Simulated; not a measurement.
# YSbS5: from a guess to a relaxed structure, part 4 of 4

Aim: relax a trial structure of YSbS5 and see where it ends.

DFT PBE, scalar-relativistic, plane waves, PAW.

### Step 5. A further run, with the input changed

The input, input.yaml:

```yaml
crystal:
  lattice:
    - [3.8367443561, 0.0, 0.0]
    - [0.0, 3.8367443561, 0.0]
    - [0.0, 0.0, 11.8544271281]
  atoms:
    - { symbol: "Y", position: [0.0, 0.0, 0.5] }
    - { symbol: Sb, position: [0.5, 0.5, 0.0] }
    - { symbol: S, position: [0.0, 0.0, 0.0] }
    - { symbol: S, position: [0.5, 0.0, 0.6690510063] }
    - { symbol: S, position: [0.0, 0.5, 0.6690510063] }
    - { symbol: S, position: [0.5, 0.0, 0.3309489937] }
    - { symbol: S, position: [0.0, 0.5, 0.3309489937] }
basis:
  ecutwfc: 420
kpoints:
  mp_grid: { grid: [10, 10, 4] }
hamiltonian:
  xc: pbe
scf:
  occupations: { method: fermi_dirac, width: 0.3 }
  n_extra_bands: 0
  max_iter: 75
output:
  forces: true
  eigenvalues: true
  stress: true
```

Run with:

```console
$ dft run input.yaml --threads 1 --pin off --max-ram 2048MiB --backend cpu --events-out ev --progress --plain --runs-dir out
```

What it wrote:

```text
Error: inconsistent input (scf.n_extra_bands, scf.occupations.method): n_bands = 28 leaves no empty band above the 28 bands per channel that the deck's 56 electrons occupy, and the occupations search for the Fermi level (a smearing at a finite width, or tetrahedra): a level found among occupied bands alone can fill a metal as an insulator; raise scf.n_extra_bands until at least 29 bands are solved (omitted, it auto-derives to 39) (see scf.n_extra_bands in the input reference)
```

It took 0.15 s on 1 thread of Intel Xeon Platinum 8259CL at 2.50GHz (Skylake/Cascade Lake), shared host; peak memory 0.093 GiB.

### Step 6. Why it ended so

The run ended at the input check. The line that matters: «inconsistent input (scf.n_extra_bands, scf.occupations.method): n_bands = 28 leaves no empty band above the 28 bands per channel that the deck's 56 electrons occupy ...»

Look at the input: scf.occupations.method is fermi_dirac; scf.occupations.width is 0.3; scf.n_extra_bands is 0. Too few bands are solved: occupations with a smearing or a moment need empty bands above the filled ones.


### Step 7. Summary of results

This closing draws on all 4 parts. Changes of volume or cell count from the first structure of part 1.

```
                              quantity                                                                       value
symmetry at the end (tolerance 0.05 Å)                                                space group P4/mmm (No. 123)
                     conventional cell  a = 3.837 Å, b = 3.837 Å, c = 11.854 Å, α = 90.00°, β = 90.00°, γ = 90.00°
                                volume                                                               24.93 Å³/atom
              energy over the elements                                                               -0.35 eV/atom
                       gap on the mesh                                                                none (metal)
```

The space group P4/mmm (No. 123) is kept, and the volume per atom grows by 9.8 % from the first guess. A negative formation energy is needed for stability but isn't enough; other structures and compounds were not set against it here. No finished test with a distortion of lower symmetry is shown, so the end may be a saddle point. The runs treat Sb without spin-orbit coupling. Layers here are held mostly by dispersion, which this level lacks, so their spacing and the stiffness across them are unreliable there.
